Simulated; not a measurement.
# Al3CrN4: one candidate of a structure search

Where does this trial cell of Al3CrN4 go when cell and atoms are let free?

Method: DFT PBE, scalar-relativistic, plane waves, PAW.

## (1) The system as given

The structure is tetragonal, space group I4/mmm (No. 139). Conventional cell: a = 4.636 Å, b = 4.636 Å, c = 9.273 Å, α = 90.00°, β = 90.00°, γ = 90.00°. Around Al (site symmetry -4m2) lie 6 N at 2.32 Å. Around Al (site symmetry 4/mmm) lie 6 N at 2.32 Å. Cr (site symmetry 4/mmm) is surrounded by 6 N at 2.32 Å. Around N (site symmetry mmm) lie 4 Al at 2.32 Å and 2 Cr at 2.32 Å. Around N (site symmetry 4mm) lie 5 Al at 2.32 Å and 1 Cr at 2.32 Å.

Coordinates:

```cif
data_structure
_symmetry_space_group_name_H-M 'I4/mmm'
_symmetry_Int_Tables_number 139
_cell_length_a 4.6365
_cell_length_b 4.6365
_cell_length_c 9.2729
_cell_angle_alpha 90.000
_cell_angle_beta 90.000
_cell_angle_gamma 90.000
_cell_volume 199.34
loop_
_atom_site_label
_atom_site_type_symbol
_atom_site_symmetry_multiplicity
_atom_site_Wyckoff_symbol
_atom_site_fract_x
_atom_site_fract_y
_atom_site_fract_z
_atom_site_occupancy
Al1 Al 4 d 0.50000 0.00000 0.25000 1
Al2 Al 2 b 0.50000 0.50000 0.00000 1
Cr1 Cr 2 a 0.00000 0.00000 0.00000 1
N1 N 4 c 0.50000 0.00000 0.00000 1
N2 N 4 e 0.50000 0.50000 0.25000 1
```

The start is an ordering of an alloy on its end members' structure types: elements ordered on the sites of the CrN type, Cr/Al on Cr (I4/mmm, No. 139).

## (2) Probe: one point on a coarse mesh

input.yaml reads:

```yaml
crystal:
  lattice:
    - [-2.31823353, 2.31823353, 4.63646707]
    - [2.31823353, -2.31823353, 4.63646707]
    - [2.31823353, 2.31823353, -4.63646707]
  atoms:
    - { symbol: Al, position: [0.25, 0.75, 0.5] }
    - { symbol: Al, position: [0.75, 0.25, 0.5] }
    - { symbol: Al, position: [0.5, 0.5, 0.0] }
    - { symbol: Cr, position: [0.0, 0.0, 0.0], spin: 3.0 }
    - { symbol: "N", position: [0.0, 0.5, 0.5] }
    - { symbol: "N", position: [0.75, 0.75, 0.0] }
    - { symbol: "N", position: [0.5, 0.0, 0.5] }
    - { symbol: "N", position: [0.25, 0.25, 0.0] }
basis:
  ecutwfc: 420
kpoints:
  mp_grid: { grid: [6, 6, 6] }
hamiltonian:
  xc: pbe
scf:
  occupations: { method: gaussian, width: 0.1 }
  lower_state_search: "off"
output:
  forces: true
  stress: true
  eigenvalues: true
  populations: true
magnetization:
  spin_polarized: true
```

The run is started by

```bash
$ dft run input.yaml --threads 1 --pin off --max-ram 2560MiB --backend cpu --events-out ev --progress --plain --runs-dir out
```

Log (excerpt; [...] marks lines left out):

```text
Warning: RAYON_NUM_THREADS=1 ignored (pool sized by the plan → 1); use --threads N
[...]
Pseudopotentials: kind: paw
Pseudopotential: Al, paw, valence charge 3, recommended cutoff 420 eV (normal), Al.paw
Pseudopotential: Cr, paw, valence charge 14, recommended cutoff 420 eV (normal), Cr.paw
Pseudopotential: N, paw, valence charge 5, recommended cutoff 420 eV (normal), N.paw
Functional definition: PBE
[...]
Crystal: 8 atoms, lattice volume = 99.669 Å³
Basis set: ecut = 420 eV, 1975 PW (Γ), exchange–correlation on 80×80×80 points (8 copies of the dense FFT grid, shifted against one another)
Bands: 31, of which v1, the nominal top of the filled ones, is band 22 counted from 1 (21 counted from 0)
Symmetry: 16 space group operations
Space group: I4/mmm (ITA 139), of the structure as read, at distance tolerance 4.6e-5 Å
Magnetic group: BNS 139.531 (UNI 1191), of the structure as read, at distance tolerance 4.6e-5 Å
k-points: 30 of 216
[...]
Starting moments: Σ|m| = 3 μB on 1 of 8 sites
[...]
SCF iter   1: F=—  HF=-6529.844468 eV  |F-HF|=—  |Δ(HF+E_count)|=         —  Δρ=4.34e-2 (↑4.09e-2 ↓4.34e-2)  dr2=7.75e0  dr2_m=4.33e-1  M=3.000 μB ∫|m|=3.359 μB  β_m=0.30  ethr=3.10e-3  ⟨swp⟩=6.9  Hψ=8100  notcnv=0  defer=5
[...]
spin=Collinear: Kerker preconditioning applied to the charge; magnetization (m = ρ↑ − ρ↓) channel mixes plain (no charge-response kernel on spin).
[...]
SCF converged after 12 iterations
Magnetization: 3.0000 μB (23.0000 up, 20.0000 down)
Absolute magnetization: 3.4482 μB (∫|ρ↑−ρ↓|, with the PAW one-centre terms)
Spin contamination: 0.0743 ħ² per cell (⟨S²⟩ above its minimum at these occupations)
[...]
Free energy (F): -6528.455803 eV
[...]
E sigma→0 (E₀):  -6528.455173 eV
Entropy (-TS):   -0.001260 eV (-0.158 meV/atom)
Fermi energy:    7.753845 eV
[...]
--- Forces (eV/Å), atoms counted from 1 ---
  atom   1  Al     0.00000000     0.00000000     0.00000000
  atom   2  Al    -0.00000000    -0.00000000     0.00000000
  atom   3  Al     0.00000000     0.00000000     0.00000000
  atom   4  Cr    -0.00000000     0.00000000     0.00000000
  atom   5  N      0.00000000     0.00000000     0.00000000
  atom   6  N     -0.00000000    -0.00000000    -0.17697835
  atom   7  N      0.00000000     0.00000000     0.00000000
  atom   8  N     -0.00000000    -0.00000000     0.17697835
[...]
--- Stress (GPa, compression-positive) ---
      -42.363199       0.000000       0.000000
        0.000000     -42.363199       0.000000
        0.000000       0.000000     -42.337599
  P = ⅓ Tr σ = -42.3547 GPa (-423.547 kbar)
--- Band table (eV; the first three rows and the last of 60) ---
[...]
--- Löwdin populations: 8 sites ---
  site symbol       q [e]    m [muB]
     0     Al      2.1163     0.0267
     1     Al      2.1163     0.0267
     2     Al      2.1140     0.0220
     3     Cr     12.8685     3.0878
     4      N      5.8689    -0.0713
     5      N      5.8722    -0.0219
     6      N      5.8689    -0.0713
     7      N      5.8722    -0.0219
  spilling = 0.007036 (of n_electrons = 43.000000)
```

Run time: 29 s. Hardware: 1 thread of Arm Neoverse N1, shared host; peak memory 0.45 GiB.

Site by site:

| atom | moment in the atom's sphere (μB) | Löwdin electrons |
| --- | --- | --- |
| Al1 | 0.01 | 2.12 |
| Al2 | 0.01 | 2.12 |
| Al3 | 0.01 | 2.11 |
| Cr4 | 2.73 | 12.87 |
| N5 | -0.06 | 5.87 |
| N6 | -0.02 | 5.87 |
| N7 | -0.06 | 5.87 |
| N8 | -0.02 | 5.87 |

The Löwdin counts miss 0.30 of the 43 electrons, which the atomic orbitals do not span, so they are no charges.

From the probe: pressure -42.4 GPa, largest force 0.18 eV/Å, gap on this mesh 0.05 eV. A guess like this is first relaxed loosely on the coarse mesh.

## (3) A loose first relaxation

Edit input.yaml of step 2 so:

```diff
@@ -30 +30,6 @@
   spin_polarized: true
+relax:
+  adjacent_minimum: "off"
+  f_tol: 0.04
+  max_steps: 70
+  cell: { stress_tol: 0.4 }
```

The run is started by

```bash
$ dft run input.yaml --threads 1 --pin off --max-ram 2560MiB --backend cpu --events-out ev --progress --plain --runs-dir out
```

Log:

```text
Warning: RAYON_NUM_THREADS=1 ignored (pool sized by the plan → 1); use --threads N
Engine: dft, aarch64-unknown-linux-gnu
[... 5 set-up lines as earlier in the session ...]
  parameter kappa = 0.804
  parameter beta = 0.06672455060314922
  exchange = pbe_x(kappa = kappa, mu = beta*pi^2/3)
  correlation = pbe_c(beta = beta)
Crystal: 8 atoms, lattice volume = 99.669 Å³
Basis set: ecut = 420 eV, 1975 PW (Γ), exchange–correlation on 80×80×80 points (8 copies of the dense FFT grid, shifted against one another)
Bands: 31, of which v1, the nominal top of the filled ones, is band 22 counted from 1 (21 counted from 0)
[... 2 set-up lines as earlier in the session ...]
Magnetic group: BNS 139.531 (UNI 1191), of the structure as read, at distance tolerance 4.6e-5 Å
k-points: 30 of 216
Non-local potential: Al, projectors of the file, l = 0: 2, l = 1: 2, l = 2: 1
Non-local potential: Cr, projectors of the file, l = 0: 3, l = 1: 2, l = 2: 3, l = 3: 1
Non-local potential: N, projectors of the file, l = 0: 2, l = 1: 2, l = 2: 1
PAW form: soft (Blöchl's): semilocal exchange-correlation on the pseudo side does not see the compensation charge
PAW one-centre angular grid: Al, 110 points (default); XC on 64 Gauss nodes
PAW one-centre angular grid: Cr, 590 points (default); XC on 64 Gauss nodes
PAW one-centre angular grid: N, 110 points (default); XC on 64 Gauss nodes
Initial density: superposition of atomic densities (chi_scale 0.1, normalization cell, long waves kept (reshape's long-wave potential 0.04 eV rms))
Starting moments: Σ|m| = 3 μB on 1 of 8 sites
Initial wavefunctions: pseudopotential atomic-orbital guess
Functional: x = pbe(κ = 0.804, μ = 0.2195149727645171), c = pbe(β = 0.06672455060314922)
SCF iter   1: F=—  HF=-6529.844477 eV  |F-HF|=—  |Δ(HF+E_count)|=         —  Δρ=4.34e-2 (↑4.09e-2 ↓4.34e-2)  dr2=7.75e0  dr2_m=4.33e-1  M=3.000 μB ∫|m|=3.359 μB  β_m=0.30  ethr=3.10e-3  ⟨swp⟩=6.9  Hψ=8120  notcnv=0  defer=5
preconditioner: auto → Kerker (q_TF=auto, 2.372 Å⁻¹)  [metal: Δε(μ)=0.012 eV  Ē_g=9.499 eV  σ=0.100 eV  W_gap=0.07  n_scr=22 (ndim 8)  ℏωp=22.0 eV  f_vac=0.000  D(μ)=2.03/eV (n_scr^D=14)]
spin=Collinear: Kerker preconditioning applied to the charge; magnetization (m = ρ↑ − ρ↓) channel mixes plain (no charge-response kernel on spin).
SCF iter   2: F=—  HF=-6528.866882 eV  |F-HF|=—  |Δ(HF+E_count)|=   9.78e-1  Δρ=3.12e-2 (↑3.12e-2 ↓2.39e-2)  dr2=2.51e0  dr2_m=2.99e-1  M=3.000 μB ∫|m|=3.456 μB  β_m=0.30  ethr=3.10e-3  ⟨swp⟩=2.2  Hψ=3372  notcnv=0  defer=189
Mixer restart at iter 2: flushing history
spin-set hold released at iteration 2 (the charge has settled, or the pull on large starting moments outlasts its swing): the magnetisation degrees of freedom join the quasi-Newton model from the next iteration; the mixer history was flushed
SCF iter   3: F=—  HF=-6528.650146 eV  |F-HF|=—  |Δ(HF+E_count)|=   2.17e-1  Δρ=2.15e-2 (↑2.15e-2 ↓1.84e-2)  dr2=1.28e0  dr2_m=1.38e-1  M=3.000 μB ∫|m|=3.449 μB  β_m=0.63  ethr=3.10e-3  ⟨swp⟩=2.1  Hψ=2146  notcnv=0  defer=189
SCF iter   4: F=—  HF=-6528.504366 eV  |F-HF|=—  |Δ(HF+E_count)|=   1.46e-1  Δρ=9.74e-3 (↑9.74e-3 ↓5.41e-3)  dr2=2.41e-1  dr2_m=8.92e-3  M=3.000 μB ∫|m|=3.491 μB  β_m=0.62  ethr=2.97e-3  ⟨swp⟩=2.2  Hψ=2850  notcnv=0  defer=189
SCF iter   5: F=—  HF=-6528.476879 eV  |F-HF|=—  |Δ(HF+E_count)|=   2.75e-2  Δρ=7.06e-3 (↑7.06e-3 ↓3.34e-3)  dr2=1.12e-1  dr2_m=4.03e-3  M=3.000 μB ∫|m|=3.431 μB  β_m=0.54  ethr=5.60e-4  ⟨swp⟩=2.5  Hψ=3757  notcnv=0  defer=187
SCF iter   6: F=—  HF=-6528.457807 eV  |F-HF|=—  |Δ(HF+E_count)|=   1.91e-2  Δρ=1.99e-3 (↑1.99e-3 ↓9.06e-4)  dr2=7.05e-3  dr2_m=6.65e-4  M=3.000 μB ∫|m|=3.448 μB  β_m=0.77  ethr=2.61e-4  ⟨swp⟩=2.1  Hψ=2225  notcnv=0  defer=187
SCF iter   7: F=—  HF=-6528.456066 eV  |F-HF|=—  |Δ(HF+E_count)|=   1.74e-3  Δρ=5.01e-4 (↑5.01e-4 ↓3.80e-4)  dr2=1.22e-3  dr2_m=8.53e-6  M=3.000 μB ∫|m|=3.449 μB  β_m=0.88  ethr=1.64e-5  ⟨swp⟩=2.8  Hψ=3027  notcnv=0  defer=187
SCF iter   8: F=—  HF=-6528.455883 eV  |F-HF|=—  |Δ(HF+E_count)|=   1.82e-4  Δρ=1.57e-4 (↑1.57e-4 ↓1.52e-4)  dr2=8.71e-5  dr2_m=2.19e-7  M=3.000 μB ∫|m|=3.445 μB  β_m=0.78  ethr=2.84e-6  ⟨swp⟩=2.3  Hψ=2267  notcnv=0  defer=187
SCF iter   9: F=—  HF=-6528.455809 eV  |F-HF|=—  |Δ(HF+E_count)|=   7.48e-5  Δρ=1.07e-4 (↑1.07e-4 ↓7.11e-5)  dr2=3.86e-5  dr2_m=4.64e-7  M=3.000 μB ∫|m|=3.445 μB  β_m=0.85  ethr=2.03e-7  ⟨swp⟩=2.0  Hψ=2624  notcnv=0  defer=187
SCF iter  10: F=—  HF=-6528.455804 eV  |F-HF|=—  |Δ(HF+E_count)|=   4.38e-6  Δρ=3.79e-5 (↑3.79e-5 ↓1.88e-5)  dr2=3.77e-6  dr2_m=1.22e-7  M=3.000 μB ∫|m|=3.445 μB  β_m=0.86  ethr=8.98e-8  ⟨swp⟩=1.4  Hψ=1762  notcnv=0  defer=187
SCF iter  11: F=—  HF=-6528.455803 eV  |F-HF|=—  |Δ(HF+E_count)|=   7.46e-7  Δρ=5.25e-6 (↑5.25e-6 ↓5.09e-6)  dr2=2.25e-7  dr2_m=7.70e-10  M=3.000 μB ∫|m|=3.445 μB  β_m=0.93  ethr=8.76e-9  ⟨swp⟩=2.7  Hψ=2921  notcnv=0  defer=187
iter 12 did not close the SCF: its close was put off until two iterations running show no level that it waits for move by more than its bar (scf_convergence_deferred on its scf_iter line)
SCF iter  12: F=-6528.455803 eV  HF=-6528.455803 eV  |F-HF|=2.57e-8  |Δ(HF+E_count)|=   4.94e-8  Δρ=2.63e-6 (↑2.47e-6 ↓2.63e-6)  dr2=3.20e-8  dr2_m=1.25e-10  M=3.000 μB ∫|m|=3.445 μB  β_m=0.88  ethr=2.33e-10  ⟨swp⟩=10.1  Hψ=7032  notcnv=0
iter 13 did not close the SCF: its close was put off until two iterations running show no level that it waits for move by more than its bar (scf_convergence_deferred on its scf_iter line)
SCF iter  13: F=-6528.455803 eV  HF=-6528.455803 eV  |F-HF|=7.15e-9  |Δ(HF+E_count)|=   7.59e-9  Δρ=1.53e-6 (↑1.53e-6 ↓1.07e-6)  dr2=9.07e-9  dr2_m=1.04e-10  M=3.000 μB ∫|m|=3.445 μB  β_m=0.86  ethr=7.45e-11  ⟨swp⟩=2.0  Hψ=4821  notcnv=0
SCF iter  14: F=-6528.455803 eV  HF=-6528.455803 eV  |F-HF|=6.29e-10  |Δ(HF+E_count)|=   1.05e-9  Δρ=5.08e-7 (↑5.08e-7 ↓2.97e-7)  dr2=8.10e-10  dr2_m=1.61e-11  M=3.000 μB ∫|m|=3.445 μB  ethr=2.11e-11  ⟨swp⟩=1.0  Hψ=4740  notcnv=0
SCF 1 converged in 14 iterations: F = -6528.455803 eV  dr2 = 8.10e-10
relax step   1: F+E_penalty+E_count = -6528.45580337 eV  Δ(F+E_penalty+E_count) = +0.000e0 eV  max|allowed force component| = 1.770e-1 eV/Å  Δτ_max = 0.0000 Å  P = -42.355 GPa  Ω = 99.669 Å³  (14 SCF iters, dr2 threshold 1.00e-7 eV, accepted)
[... from here on, the SCF cycles and remarks between the steps are left out ...]
relax step   2: F+E_penalty+E_count = -6531.88795590 eV  Δ(F+E_penalty+E_count) = -3.432e0 eV  max|allowed force component| = 2.342e-1 eV/Å  Δτ_max = 0.0068 Å  P = -34.293 GPa  Ω = 85.794 Å³  energy of the carried Pulay correction = +3.528e-2 eV  (11 SCF iters, dr2 threshold 8.00e-7 eV, accepted)
relax step   3: F+E_penalty+E_count = -6533.88853131 eV  Δ(F+E_penalty+E_count) = -2.001e0 eV  max|allowed force component| = 1.807e-1 eV/Å  Δτ_max = 0.0159 Å  P = -12.844 GPa  Ω = 73.374 Å³  energy of the carried Pulay correction = +7.169e-2 eV  (11 SCF iters, dr2 threshold 8.00e-7 eV, accepted)
relax step   4: F+E_penalty+E_count = -6534.06136076 eV  Δ(F+E_penalty+E_count) = -1.728e-1 eV  max|allowed force component| = 3.005e-1 eV/Å  Δτ_max = 0.0303 Å  P = +4.415 GPa  Ω = 68.075 Å³  energy of the carried Pulay correction = +8.886e-2 eV  (9 SCF iters, dr2 threshold 8.00e-7 eV, accepted)
relax step   5: F+E_penalty+E_count = -6534.07843395 eV  Δ(F+E_penalty+E_count) = -1.707e-2 eV  max|allowed force component| = 3.421e-2 eV/Å  Δτ_max = 0.0183 Å  P = +0.096 GPa  Ω = 69.222 Å³  energy of the carried Pulay correction = +8.506e-2 eV  (7 SCF iters, dr2 threshold 8.00e-7 eV, accepted)
relax step   6: F+E_penalty+E_count = -6534.05730605 eV  Δ(F+E_penalty+E_count) = +2.113e-2 eV  max|allowed force component| = 3.507e-2 eV/Å  Δτ_max = 0.0000 Å  P = -0.418 GPa  Ω = 69.222 Å³  stress off target by 7.21e-1 GPa  SCF on the basis re-selected at this cell (its energy is not comparable with the rows above)  (7 SCF iters)
relax step   7: F+E_penalty+E_count = -6534.05802617 eV  Δ(F+E_penalty+E_count) = -7.201e-4 eV  max|allowed force component| = 8.242e-4 eV/Å  Δτ_max = 0.0023 Å  P = +0.005 GPa  Ω = 69.107 Å³  energy of the carried Pulay correction = +3.976e-4 eV  (5 SCF iters, dr2 threshold 8.00e-7 eV, accepted)
relax step   8: F+E_penalty+E_count = -6534.05764551 eV  Δ(F+E_penalty+E_count) = +3.807e-4 eV  max|allowed force component| = 7.209e-4 eV/Å  Δτ_max = 0.0000 Å  P = -0.001 GPa  Ω = 69.107 Å³  stress off target by 5.62e-2 GPa  SCF on the basis re-selected at this cell (its energy is not comparable with the rows above)  (5 SCF iters)
basis re-selected at this cell: Δ(F+E_penalty+E_count) = +3.807e-4 eV, ΔP = -0.006 GPa vs the last step (what re-selecting the basis moved, of the pressure what is left beyond the Pulay correction that the steps carried, after the strain that the cell walked since its last selection, with what the two solves' SCF thresholds leave and, on support functions, any second-order correction that the steps lacked; it is no measure of the basis error at this ecutwfc). This SCF's stress stands 5.62e-2 GPa from its target on what of the cell is left free (relax.cell.stress_tol is 4.00e-1 GPa) and its largest allowed force component is 7.21e-4 eV/Å (relax.f_tol is 4.00e-2 eV/Å): within both
SCF converged after 5 iterations
Magnetization: 2.9965 μB (22.9982 up, 20.0018 down)
Absolute magnetization: 3.1349 μB (∫|ρ↑−ρ↓|, with the PAW one-centre terms)
Spin contamination: 0.0195 ħ² per cell (⟨S²⟩ above its minimum at these occupations)
Per-site moments (μB) at R_I (Å): [(0.00847840730510006, 0.8437923032801247), (0.008478407305100072, 0.8437923032801247), (0.006138829028716656, 0.8303405419187762), (2.329631304816906, 0.8476819084678915), (0.028636338269957654, 0.8437923032801247), (0.016307735681161055, 0.8303405419187769), (0.02863633826995752, 0.8437923032801247), (0.01630773568116114, 0.8303405419187762)]
Free energy (F): -6534.057646 eV
Harris-Foulkes:  -6534.057646 eV  (|F-HF|=2.00e-11)
Internal energy: -6534.057256 eV  (E = F + TS)
E sigma→0 (E₀):  -6534.057451 eV
Entropy (-TS):   -0.000389 eV (-0.049 meV/atom)
Fermi energy:    13.508934 eV
--- Per-component energies (eV) ---
  E_band       = -73.037554
  E_kinetic    = 957.639726
  E_local      = -2560.634223  (includes V_loc(G=0)·N_el)
  E_nonlocal   = 288.760217
  E_hartree    = 1075.658571
  E_xc         = -507.842029
  E_vxc        = -582.376935  (∫ρ·V_xc dr)
  E_paw        = -3107.486472  (= ΣΔE_a)
  E_vpaw       = -327.744552  (= ΣTr[D̂ρ^β])
  E_aug_tail   = 0.000677  (compensation charges beyond the density's cutoff)
  E_ewald      = -2680.153724
  E_smearing   = -0.000389  (= −TS)
  E_closure    = 0.000000  (closes the sum)
  Σ components = -6534.057646   (vs F -6534.057646, Δ=0.00e0)
--- Forces (eV/Å), atoms counted from 1 ---
  atom   1  Al     0.00000000    -0.00000000     0.00000000
  atom   2  Al     0.00000000    -0.00000000     0.00000000
  atom   3  Al     0.00000000     0.00000000     0.00000000
  atom   4  Cr    -0.00000000     0.00000000    -0.00000000
  atom   5  N      0.00000000     0.00000000    -0.00000000
  atom   6  N      0.00000000    -0.00000000    -0.00072091
  atom   7  N      0.00000000     0.00000000    -0.00000000
  atom   8  N      0.00000000    -0.00000000     0.00072091
  max |Σ_I F_I| component: 1.04e-17 eV/Å
--- Stress (GPa, compression-positive) ---
        0.026561      -0.000000       0.000000
       -0.000000       0.026561       0.000000
        0.000000       0.000000      -0.056160
  P = ⅓ Tr σ = -0.0010 GPa (-0.010 kbar)
--- Band table (eV; the first three rows and the last of 60) ---
  k-point 0 ↑: bands = ["-59.7335", "-31.1186", "-31.1148", "-31.1148", "-4.9194", "-1.3918", "-1.3261", "-0.9395", "5.4099", "6.2314", "6.2314", "7.2011", "7.2011", "8.0681", "8.2689", "9.7110", "9.7110", "11.0035", "11.9905", "12.0817", "12.0817", "12.1144", "12.1144", "13.7344", "14.0591", "16.6954", "18.1792", "19.2106", "19.6049", "22.4918", "22.4918"]
[... 3 lines left out ...]
--- Relaxed structure (6 steps of the walk, 6 accepted, 2 SCFs on fresh bases) ---
  F+E_penalty+E_count = -6534.05764551 eV   max|allowed force component| = 7.209e-4 eV/Å   (the final SCF, on the basis selected at the relaxed cell)
  cell:  # Å, volume = 69.1066 Å³
    - [-2.054986444770646, 2.054986444770646, 4.091114197721817]
    - [2.054986444770646, -2.054986444770646, 4.091114197721817]
    - [2.054986444770646, 2.054986444770646, -4.091114197721817]
  atoms:
    - { symbol: Al, position: [0.25, 0.7499999999999999, 0.49999999999999994] }
    - { symbol: Al, position: [0.7499999999999999, 0.25, 0.49999999999999994] }
    - { symbol: Al, position: [0.49999999999999994, 0.49999999999999994, 1.2743342065447747e-34] }
    - { symbol: Cr, position: [-9.353692422411622e-20, -9.35369242241162e-20, 2.6824038664675974e-35] }
    - { symbol: N, position: [-9.353692422411673e-20, 0.5, 0.5] }
    - { symbol: N, position: [0.7460144927522281, 0.7460144927522281, -3.4294148637850457e-35] }
    - { symbol: N, position: [0.5, -9.353692422411637e-20, 0.5] }
    - { symbol: N, position: [0.25398550724777186, 0.25398550724777186, -4.963934888075856e-35] }
--- Löwdin populations: 8 sites ---
  site symbol       q [e]    m [muB]
     0     Al      1.9699     0.0226
     1     Al      1.9699     0.0226
     2     Al      1.9704     0.0214
     3     Cr     12.9607     2.7883
     4      N      5.9309     0.0376
     5      N      5.9704     0.0218
     6      N      5.9309     0.0376
     7      N      5.9704     0.0218
  spilling = 0.007590 (of n_electrons = 43.000000)
```

Run time: 3 min. Hardware: 1 thread of Arm Neoverse N1, shared host; peak memory 0.48 GiB.

Step by step:

| step | energy from step 1 (eV/cell) | largest force component (eV/Å) | pressure (GPa) | volume (Å³) |
| --- | --- | --- | --- | --- |
| 1 | 0.0000 | 0.1770 | -42.35 | 99.67 |
| 2 | -3.4322 | 0.2342 | -34.29 | 85.79 |
| 3 | -5.4327 | 0.1807 | -12.84 | 73.37 |
| 4 | -5.6056 | 0.3005 | 4.41 | 68.08 |
| 5 | -5.6226 | 0.0342 | 0.10 | 69.22 |
| 6 | -5.6015 | 0.0351 | -0.42 | 69.22 |
| 7 | -5.6022 | 0.0008 | 0.01 | 69.11 |
| 8 | -5.6018 | 0.0007 | 0.00 | 69.11 |

Step 1 is the start. Steps 6, 8 each repeat the geometry before them on a plane-wave basis chosen anew, so the energy can jump there without any move.

Lengths and angles in the start's conventional setting:

|  | before | after | change |
| --- | --- | --- | --- |
| a (Å) | 4.636 | 4.110 | -11.4 % |
| b (Å) | 4.636 | 4.110 | -11.4 % |
| c (Å) | 9.273 | 8.182 | -11.8 % |
| volume (Å³/atom) | 12.46 | 8.64 | -30.7 % |
| shortest distance (Å) | 2.318 | 2.013 | -13.2 % |
| space group (0.01 Å) | I4/mmm | I4/mmm | same |

The run keeps the 16 symmetry operations of the start, so it could not have lowered the symmetry.

By site:

| atom | moment in the atom's sphere (μB) | Löwdin electrons |
| --- | --- | --- |
| Al1 | 0.01 | 1.97 |
| Al2 | 0.01 | 1.97 |
| Al3 | 0.01 | 1.97 |
| Cr4 | 2.33 | 12.96 |
| N5 | 0.03 | 5.93 |
| N6 | 0.02 | 5.97 |
| N7 | 0.03 | 5.93 |
| N8 | 0.02 | 5.97 |

The Löwdin counts miss 0.33 of the 43 electrons, which the atomic orbitals do not span, so they are no charges.

(Part 1 of 2 ends here.)
